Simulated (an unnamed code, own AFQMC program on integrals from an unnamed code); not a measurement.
# BGe (doublet): AFQMC on the coupled-cluster ladder at distance Ge1–B2 = 2.480 Å, 6-31G

How near does AFQMC come to the top of the ladder for BGe (doublet)?

Program: unnamed code, Gaussian basis, and an in-house AFQMC program on its integrals; all values are calculated. Level of theory: 6-31G, frozen cores. These are calculated values, not measurements.

Plan: Full CI; PBE (unrestricted); r2SCAN (unrestricted); PBE0 (unrestricted); B3LYP (unrestricted); CCSD(T) on UHF; wB97M-V (unrestricted); Full CI; B2PLYP (unrestricted); Full CI (quartet); CCSDT(Q) on UHF; CCSDTQ on UHF; Phaseless AFQMC, CISD trial on UHF; Phaseless AFQMC, single-determinant trial on UHF; Free-projection AFQMC, CISD trial on UHF; Free-projection AFQMC, first-order trial on UHF; Phaseless AFQMC, CISD trial on UHF; CCSD(T) on ROHF; Full CI; CCSDT(Q) on ROHF; CCSDTQ on ROHF; Phaseless AFQMC, CISD trial on ROHF; Phaseless AFQMC, single-determinant trial on ROHF; Free-projection AFQMC, CISD trial on ROHF; Free-projection AFQMC, first-order trial on ROHF; Phaseless AFQMC, CISD trial on ROHF.

13 further runs of the same task are left out: 2 for a known fault of the program, 11 that didn't finish.

## Step 1: The system

The geometry derives from a PBE0/def2-TZVP stationary point (not a proven minimum). One bond is set to the value named and the two fragments are kept rigid. No spin-orbit coupling is included. The filled d shell of Ge may be among the frozen orbitals whatever the setting's name suggests; the logs give the count.

2 atoms, charge 0, spin multiplicity 2.

Atoms are counted from 1 here; the program's logs count them from 0.

Bond lengths: Ge1–B2 2.480 Å.

## Step 2: Full CI

The input, in.yaml:

```yaml
crystal:
  periodic: [false, false, false]
  atoms:
    - {symbol: Ge, position_ang: [0.000000, 0.000000, 0.000000]}
    - {symbol: B, position_ang: [0.000000, 0.000000, 2.480000]}
basis:
  gaussian: {orbitals: 6-31G}
magnetization: {spin_polarized: false, initial_magnetization: 1}
correlation: {method: fci, electrons: outside_noble_gas}
```

Command:

```
dft run in.yaml --threads 1 --pin off --events-out ev --progress --plain --max-ram 16896MiB --backend cuda --devices 0, --max-vram 18GiB
```

Log, shortened:

```text
Functional definition: HF
  name "HF"
  cite "Fock, Z. Phys. 61, 126 (1930) doi:10.1007/BF01340294"
  parent pbe
[...]
615 factors; integrals over basis functions are off by at most 8.0e-8 eV
[...]
mean field -57130.67091894 eV, -2099.5134317116 hartree, gradient 2.8e-6 eV, S^2 0.750000; 15 other end points of the search recorded, 0 dependent functions left out
[...]
determinant -57130.67091894 eV, -2099.5134317116 hartree, with singles and doubles -57133.37675321 eV, -2099.6128692869 hartree
determinant -57130.19832064 eV, -2099.4960640441 hartree, with singles and doubles -57133.29111289 eV, -2099.6097220632 hartree
[...]
determinant -57130.19832064 eV, -2099.4960640441 hartree, with singles and doubles -57133.29262228 eV, -2099.6097775320 hartree
determinant -57129.24432215 eV, -2099.4610052464 hartree, with singles and doubles -57133.02142990 eV, -2099.5998113960 hartree
determinant -57129.11053907 eV, -2099.4560888090 hartree, with singles and doubles -57132.91341036 eV, -2099.5958417511 hartree
unrestricted determinant -57131.13613147 eV, -2099.5305279568 hartree, S^2 1.7813
15 core orbitals not correlated: weight in the atoms' cores, before any rotation towards them, 0.999 or more for the frozen orbitals, at most 0.000 for the correlated occupied ones
reference -57130.67091894 eV, -2099.5134317116 hartree; 4, 3 occupied and 19, 20 virtual orbitals, 615 factors
state -57133.62018276 eV, -2099.6218151576 hartree
Total energy: -57133.62018276 eV, -2099.6218151576 hartree
```

It took 34 s on 1 × NVIDIA H100 80GB HBM3 with 1 thread of AMD EPYC 7R13 (Zen 3), shared host; peak host memory 1.6 GiB.

From the report: 3,921,185 determinants, symmetry A1.

## Step 3: PBE (unrestricted)

The input, in.yaml:

```yaml
crystal:
  periodic: [false, false, false]
  atoms:
    - {symbol: Ge, position_ang: [0.000000, 0.000000, 0.000000]}
    - {symbol: B, position_ang: [0.000000, 0.000000, 2.480000]}
basis:
  gaussian: {orbitals: 6-31G}
magnetization: {spin_polarized: true, initial_magnetization: 1}
hamiltonian: {xc: {name: PBE}}
output: {orbitals: {seedname: orbitals}}
```

Command:

```
dft run in.yaml --threads 1 --pin off --events-out ev --progress --plain --max-ram 5632MiB --backend cpu
```

Log, shortened:

```text
Functional definition: PBE
  name "PBE"
  cite "Perdew, Burke & Ernzerhof, Phys. Rev. Lett. 77, 3865 (1996) doi:10.1103/PhysRevLett.77.3865"
  parent pbe
[...]
376 factors; integrals over basis functions are off by at most 5.5e-4 eV
[...]
mean field -57169.38610132 eV, -2100.9361884218 hartree, gradient 2.9e-6 eV, S^2 1.757439; 13 other end points of the search recorded, 0 dependent functions left out
reference -57169.38613233 eV, -2100.9361895613 hartree; 19, 18 occupied and 19, 20 virtual orbitals, 376 factors
Total energy: -57169.38613233 eV, -2100.9361895613 hartree
```

Wall time 5.5 s (1 thread of AMD EPYC 7R13 (Zen 3), shared host); peak memory 1.6 GiB.

From the report: ⟨S²⟩ of the determinant 1.757 (pure doublet: 0.75). The determinant is far from a pure spin state, so its energy mixes those of several spin states (harmless only where they are near-degenerate, as at dissociation).

## Step 4: r2SCAN (unrestricted)

in.yaml, as its differences from that of step 3:

```diff
@@ -8,3 +8,2 @@
 magnetization: {spin_polarized: true, initial_magnetization: 1}
-hamiltonian: {xc: {name: PBE}}
-output: {orbitals: {seedname: orbitals}}
+hamiltonian: {xc: {name: r2SCAN}}
```

Launched as before.

Log, shortened:

```text
Functional definition: r2SCAN
  name "r2SCAN"
  cite "Furness, Kaplan, Ning, Perdew & Sun, J. Phys. Chem. Lett. 11, 8208 (2020) doi:10.1021/acs.jpclett.0c02405"
  cite "Furness, Kaplan, Ning, Perdew & Sun, J. Phys. Chem. Lett. 11, 9248 (2020) doi:10.1021/acs.jpclett.0c03077"
  parent r2scan
[...]
376 factors; integrals over basis functions are off by at most 5.5e-4 eV
[...]
mean field -57177.95212076 eV, -2101.2509838302 hartree, gradient 1.1e-6 eV, S^2 1.758860; 18 other end points of the search recorded, 0 dependent functions left out
reference -57177.95213173 eV, -2101.2509842331 hartree; 19, 18 occupied and 19, 20 virtual orbitals, 376 factors
Total energy: -57177.95213173 eV, -2101.2509842331 hartree
```

Run time: 16 s. Hardware: 1 thread of AMD EPYC 7R13 (Zen 3), shared host; peak memory 1.6 GiB.

From the report: ⟨S²⟩ of the determinant 1.759 (pure doublet: 0.75). The determinant is far from a pure spin state, so its energy mixes those of several spin states (harmless only where they are near-degenerate, as at dissociation).

## Step 5: PBE0 (unrestricted)

in.yaml, as its differences from that of step 4:

```diff
@@ -8,2 +8,3 @@
 magnetization: {spin_polarized: true, initial_magnetization: 1}
-hamiltonian: {xc: {name: r2SCAN}}
+hamiltonian: {xc: {name: PBE0}}
+output: {orbitals: {seedname: orbitals}}
```

Launched as before.

Log, shortened:

```text
Functional definition: PBE0
  name "PBE0"
  cite "Adamo & Barone, J. Chem. Phys. 110, 6158 (1999) doi:10.1063/1.478522"
  cite "Perdew, Burke & Ernzerhof, Phys. Rev. Lett. 77, 3865 (1996) doi:10.1103/PhysRevLett.77.3865"
  parent pbe
[...]
376 factors; integrals over basis functions are off by at most 5.5e-4 eV
[...]
mean field -57170.91576963 eV, -2100.9924026952 hartree, gradient 3.0e-6 eV, S^2 1.764094; 7 other end points of the search recorded, 0 dependent functions left out
reference -57170.91579258 eV, -2100.9924035387 hartree; 19, 18 occupied and 19, 20 virtual orbitals, 376 factors
Total energy: -57170.91579258 eV, -2100.9924035387 hartree
```

It took 4.2 s on 1 thread of AMD EPYC 7R13 (Zen 3), shared host; peak memory 1.6 GiB.

From the report: ⟨S²⟩ of the determinant 1.764 (pure doublet: 0.75). The determinant is far from a pure spin state, so its energy mixes those of several spin states (harmless only where they are near-degenerate, as at dissociation).

## Step 6: B3LYP (unrestricted)

in.yaml, as its differences from that of step 5:

```diff
@@ -8,3 +8,2 @@
 magnetization: {spin_polarized: true, initial_magnetization: 1}
-hamiltonian: {xc: {name: PBE0}}
-output: {orbitals: {seedname: orbitals}}
+hamiltonian: {xc: {name: B3LYP}}
```

The command is unchanged.

Log, shortened:

```text
Functional definition: B3LYP
  name "B3LYP"
  cite "Stephens, Devlin, Chabalowski & Frisch, J. Phys. Chem. 98, 11623 (1994) doi:10.1021/j100096a001"
  cite "Becke, Phys. Rev. A 38, 3098 (1988) doi:10.1103/PhysRevA.38.3098"
  cite "Lee, Yang & Parr, Phys. Rev. B 37, 785 (1988) doi:10.1103/PhysRevB.37.785"
  cite "Vosko, Wilk & Nusair, Can. J. Phys. 58, 1200 (1980) doi:10.1139/p80-159"
[...]
376 factors; integrals over basis functions are off by at most 5.5e-4 eV
[...]
mean field -57180.43943324 eV, -2101.3423908777 hartree, gradient 3.7e-6 eV, S^2 1.760070; 10 other end points of the search recorded, 0 dependent functions left out
reference -57180.43961791 eV, -2101.3423976641 hartree; 19, 18 occupied and 19, 20 virtual orbitals, 376 factors
Total energy: -57180.43961791 eV, -2101.3423976641 hartree
```

Wall time 4.9 s (1 thread of AMD EPYC 7R13 (Zen 3), shared host); peak memory 1.6 GiB.

From the report: ⟨S²⟩ of the determinant 1.760 (pure doublet: 0.75). The determinant is far from a pure spin state, so its energy mixes those of several spin states (harmless only where they are near-degenerate, as at dissociation).

## Step 7: CCSD(T) on UHF

in.yaml, as its differences from that of step 6:

```diff
@@ -8,2 +8,2 @@
 magnetization: {spin_polarized: true, initial_magnetization: 1}
-hamiltonian: {xc: {name: B3LYP}}
+correlation: {method: ccsd_t, electrons: outside_noble_gas, hamiltonian_folder: ham}
```

Command:

```
dft run in.yaml --threads 1 --pin off --events-out ev --progress --plain --max-ram 16896MiB --backend cuda --devices 0, --max-vram 18GiB
```

Log, shortened:

```text
Functional definition: HF
  name "HF"
  cite "Fock, Z. Phys. 61, 126 (1930) doi:10.1007/BF01340294"
  parent pbe
[...]
376 factors; integrals over basis functions are off by at most 5.5e-4 eV
[...]
mean field -57131.35947701 eV, -2099.5387357537 hartree, gradient 1.3e-6 eV, S^2 1.791974; 42 other end points of the search recorded, 0 dependent functions left out
determinant -57131.35947701 eV, -2099.5387357537 hartree, with singles and doubles -57133.77328820 eV, -2099.6274416790 hartree
[...]
second order -1.67119418 eV of doubles, -0.00000000 eV of singles
cycle   1  -2.69729730 eV  change   -2.1e-5 eV  update   5.2e-5
[...]
cycle   4  -2.69726706 eV  change    6.8e-6 eV  update   5.6e-6
perturbative correction -0.21771243 eV, -0.0080007843 hartree
WARN: the results are in doubt because among natural orbitals full CI differs from the method by +0.467 eV
Total energy: -57134.00634311 eV, -2099.6360062887 hartree
In doubt: among natural orbitals full CI differs from the method by +0.467 eV
```

It took 41 s on 1 × NVIDIA H100 80GB HBM3 with 1 thread of AMD EPYC 7R13 (Zen 3), shared host; peak host memory 1.6 GiB.

From the report: ⟨S²⟩ of the determinant 1.778 (pure doublet: 0.75); correlation -2.9150 eV; T1 0.071; largest double amplitude 0.26. The determinant is far from a pure spin state, so its energy mixes those of several spin states (harmless only where they are near-degenerate, as at dissociation). Mind the lines of doubt at the end of the log.

This run also writes the integrals to the folder ham.

## Step 8: wB97M-V (unrestricted)

in.yaml, as its differences from that of step 7:

```diff
@@ -8,2 +8,3 @@
 magnetization: {spin_polarized: true, initial_magnetization: 1}
-correlation: {method: ccsd_t, electrons: outside_noble_gas, hamiltonian_folder: ham}
+hamiltonian: {xc: {name: wB97M-V}}
+output: {orbitals: {seedname: orbitals}}
```

Command:

```
dft run in.yaml --threads 1 --pin off --events-out ev --progress --plain --max-ram 5632MiB --backend cpu
```

Log, shortened:

```text
Functional definition: wB97M-V
  name "wB97M-V"
  cite "Mardirossian & Head-Gordon, J. Chem. Phys. 144, 214110 (2016) doi:10.1063/1.4952647"
  cite "Becke, J. Chem. Phys. 107, 8554 (1997) doi:10.1063/1.475007"
  cite "Vydrov & Van Voorhis, J. Chem. Phys. 133, 244103 (2010) doi:10.1063/1.3521275"
  # Of w^i u^j: cxij and so on, Table III.
[...]
  gx(w, u) = 1 - cx + cx01*u + cx10*w
[...]
376 factors; integrals over basis functions are off by at most 5.5e-4 eV
103 factors; integrals over basis functions are off by at most 3.1e-5 eV
[...]
mean field -57175.44000739 eV, -2101.1586653666 hartree, gradient 2.8e-6 eV, S^2 1.760150; 6 other end points of the search recorded, 0 dependent functions left out
reference -57175.44003712 eV, -2101.1586664590 hartree; 19, 18 occupied and 19, 20 virtual orbitals, 376 factors
Total energy: -57175.44003712 eV, -2101.1586664590 hartree
```

Run time: 14 s. Hardware: 1 thread of AMD EPYC 7R13 (Zen 3), shared host; peak memory 1.6 GiB.

From the report: ⟨S²⟩ of the determinant 1.760 (pure doublet: 0.75). The determinant is far from a pure spin state, so its energy mixes those of several spin states (harmless only where they are near-degenerate, as at dissociation).

## Step 9: Full CI

The input, in.yaml:

```yaml
hamiltonian:
  integrals:
    folder: ../ham
correlation: {method: fci}
```

Command:

```
dft run in.yaml --threads 1 --pin off --events-out ev --progress --plain --max-ram 16896MiB --backend cuda --devices 0, --max-vram 18GiB
```

Log:

```text
Functional definition: HF
  name "HF"
  cite "Fock, Z. Phys. 61, 126 (1930) doi:10.1007/BF01340294"
  parent pbe
  exchange = exact_x
  correlation = 0
reference -57131.09136361 eV, -2099.5288827680 hartree; 4, 3 occupied and 19, 20 virtual orbitals, 376 factors
state -57134.40206255 eV, -2099.6505487102 hartree
Total energy: -57134.40206255 eV, -2099.6505487102 hartree
```

Run time: 9.5 s. Hardware: 1 × NVIDIA H100 80GB HBM3 with 1 thread of AMD EPYC 7R13 (Zen 3), shared host; peak host memory 1.6 GiB.

From the report: 15,682,205 determinants.

## Step 10: B2PLYP (unrestricted)

The input, in.yaml:

```yaml
crystal:
  periodic: [false, false, false]
  atoms:
    - {symbol: Ge, position_ang: [0.000000, 0.000000, 0.000000]}
    - {symbol: B, position_ang: [0.000000, 0.000000, 2.480000]}
basis:
  gaussian: {orbitals: 6-31G}
magnetization: {spin_polarized: true, initial_magnetization: 1}
hamiltonian: {xc: {name: B2PLYP}}
correlation: {electrons: outside_noble_gas}
```

Command:

```
dft run in.yaml --threads 1 --pin off --events-out ev --progress --plain --max-ram 5632MiB --backend cpu
```

Log, shortened:

```text
Functional definition: B2PLYP
  name "B2PLYP"
  cite "Grimme, J. Chem. Phys. 124, 034108 (2006) doi:10.1063/1.2148954"
  cite "Becke, Phys. Rev. A 38, 3098 (1988) doi:10.1103/PhysRevA.38.3098"
  cite "Lee, Yang & Parr, Phys. Rev. B 37, 785 (1988) doi:10.1103/PhysRevB.37.785"
[...]
376 factors; integrals over basis functions are off by at most 5.5e-4 eV
[...]
mean field -57166.00638089 eV, -2100.8119859868 hartree, gradient 5.8e-6 eV, S^2 1.770501; 10 other end points of the search recorded, 0 dependent functions left out
15 core orbitals not correlated: weight in the atoms' cores, before any rotation towards them, 0.999 or more for the frozen orbitals, at most 0.000 for the correlated occupied ones
reference -57166.00649502 eV, -2100.8119901809 hartree; 4, 3 occupied and 19, 20 virtual orbitals, 376 factors
second order -2.47260426 eV of doubles, -0.00000000 eV of singles
Total energy: -57166.67409817 eV, -2100.8365241442 hartree
```

It took 6.5 s on 1 thread of AMD EPYC 7R13 (Zen 3), shared host; peak memory 1.6 GiB.

From the report: ⟨S²⟩ of the determinant 1.771 (pure doublet: 0.75). The determinant is far from a pure spin state, so its energy mixes those of several spin states (harmless only where they are near-degenerate, as at dissociation).

## Step 11: Full CI (quartet)

The input, in.yaml:

```yaml
crystal:
  periodic: [false, false, false]
  atoms:
    - {symbol: Ge, position_ang: [0.000000, 0.000000, 0.000000]}
    - {symbol: B, position_ang: [0.000000, 0.000000, 2.480000]}
basis:
  gaussian: {orbitals: 6-31G}
magnetization: {spin_polarized: false, initial_magnetization: 3}
correlation: {method: fci, electrons: outside_noble_gas}
```

Command:

```
dft run in.yaml --threads 1 --pin off --events-out ev --progress --plain --max-ram 16896MiB --backend cuda --devices 0, --max-vram 18GiB
```

Log, shortened:

```text
Functional definition: HF
  name "HF"
  cite "Fock, Z. Phys. 61, 126 (1930) doi:10.1007/BF01340294"
  parent pbe
[...]
615 factors; integrals over basis functions are off by at most 8.0e-8 eV
[...]
mean field -57131.59466434 eV, -2099.5473787287 hartree, gradient 9.3e-6 eV, S^2 3.750000; 10 other end points of the search recorded, 0 dependent functions left out
[...]
determinant -57130.51584149 eV, -2099.5077327204 hartree, with singles and doubles -57132.53665950 eV, -2099.5819964124 hartree
15 core orbitals not correlated: weight in the atoms' cores, before any rotation towards them, 0.999 or more for the frozen orbitals, at most 0.000 for the correlated occupied ones
reference -57131.59466434 eV, -2099.5473787287 hartree; 5, 2 occupied and 18, 21 virtual orbitals, 615 factors
state -57134.40313798 eV, -2099.6505882313 hartree
Total energy: -57134.40313798 eV, -2099.6505882313 hartree
```

Wall time 21 s (1 × NVIDIA H100 80GB HBM3 with 1 thread of AMD EPYC 7R13 (Zen 3), shared host); peak host memory 1.6 GiB.

From the report: 2,136,974 determinants, symmetry A2.

## Step 12: CCSDT(Q) on UHF

The input, in.yaml:

```yaml
crystal:
  periodic: [false, false, false]
  atoms:
    - {symbol: Ge, position_ang: [0.000000, 0.000000, 0.000000]}
    - {symbol: B, position_ang: [0.000000, 0.000000, 2.480000]}
basis:
  gaussian: {orbitals: 6-31G}
magnetization: {spin_polarized: true, initial_magnetization: 1}
correlation: {method: ccsdt_q, electrons: outside_noble_gas}
```

Launched as before.

Log, shortened:

```text
Functional definition: HF
  name "HF"
  cite "Fock, Z. Phys. 61, 126 (1930) doi:10.1007/BF01340294"
  parent pbe
[...]
615 factors; integrals over basis functions are off by at most 8.0e-8 eV
[...]
mean field -57131.35959737 eV, -2099.5387401771 hartree, gradient 2.6e-6 eV, S^2 1.791976; 33 other end points of the search recorded, 0 dependent functions left out
determinant -57131.35959737 eV, -2099.5387401771 hartree, with singles and doubles -57133.77318787 eV, -2099.6274379917 hartree
[...]
second order -1.67123942 eV of doubles, -0.00000000 eV of singles
cycle   1  -2.11677101 eV  change   -4.5e-1 eV  update   1.2e-1
[...]
cycle  42  -3.21799249 eV  change    8.8e-8 eV  update   2.9e-7
perturbative correction -0.12823406 eV, -0.0047125149 hartree
WARN: the results are in doubt because among natural orbitals full CI differs from the method by +0.817 eV
Total energy: -57134.43772587 eV, -2099.6518593130 hartree
In doubt: among natural orbitals full CI differs from the method by +0.817 eV
```

Run time: 57 s. Hardware: 1 × NVIDIA H100 80GB HBM3 with 1 thread of AMD EPYC 7R13 (Zen 3), shared host; peak host memory 1.6 GiB.

From the report: ⟨S²⟩ of the determinant 1.778 (pure doublet: 0.75); correlation -3.3462 eV; T1 0.076; largest double amplitude 0.84. The determinant is far from a pure spin state, so its energy mixes those of several spin states (harmless only where they are near-degenerate, as at dissociation). The program marks this result as in doubt; its last lines say why.

## Step 13: CCSDTQ on UHF

in.yaml, as its differences from that of step 12:

```diff
@@ -8,2 +8,2 @@
 magnetization: {spin_polarized: true, initial_magnetization: 1}
-correlation: {method: ccsdt_q, electrons: outside_noble_gas}
+correlation: {method: ccsdtq, electrons: outside_noble_gas}
```

Same command.

Log, shortened:

```text
Functional definition: HF
  name "HF"
  cite "Fock, Z. Phys. 61, 126 (1930) doi:10.1007/BF01340294"
  parent pbe
[...]
615 factors; integrals over basis functions are off by at most 8.0e-8 eV
[...]
mean field -57131.35959737 eV, -2099.5387401771 hartree, gradient 2.6e-6 eV, S^2 1.791976; 33 other end points of the search recorded, 0 dependent functions left out
determinant -57131.35959737 eV, -2099.5387401771 hartree, with singles and doubles -57133.77318787 eV, -2099.6274379917 hartree
[...]
reference -57131.09149932 eV, -2099.5288877552 hartree; 4, 3 occupied and 19, 20 virtual orbitals, 615 factors
second order -1.67123942 eV of doubles, -0.00000000 eV of singles
cycle   1  -2.11677101 eV  change   -4.5e-1 eV  update   1.2e-1
[...]
cycle  11  -3.30601019 eV  change    2.2e-8 eV  update   6.7e-8
WARN: the results are in doubt because among natural orbitals full CI differs from the method by +0.805 eV
Total energy: -57134.39750951 eV, -2099.6503813888 hartree
In doubt: among natural orbitals full CI differs from the method by +0.805 eV
```

It took 83 s on 1 × NVIDIA H100 80GB HBM3 with 1 thread of AMD EPYC 7R13 (Zen 3), shared host; peak host memory 1.6 GiB.

From the report: ⟨S²⟩ of the determinant 1.778 (pure doublet: 0.75); correlation -3.3060 eV; T1 0.076; largest double amplitude 0.97. The determinant is far from a pure spin state, so its energy mixes those of several spin states (harmless only where they are near-degenerate, as at dissociation). Mind the lines of doubt at the end of the log.

(Part 1 of 3 ends here.)
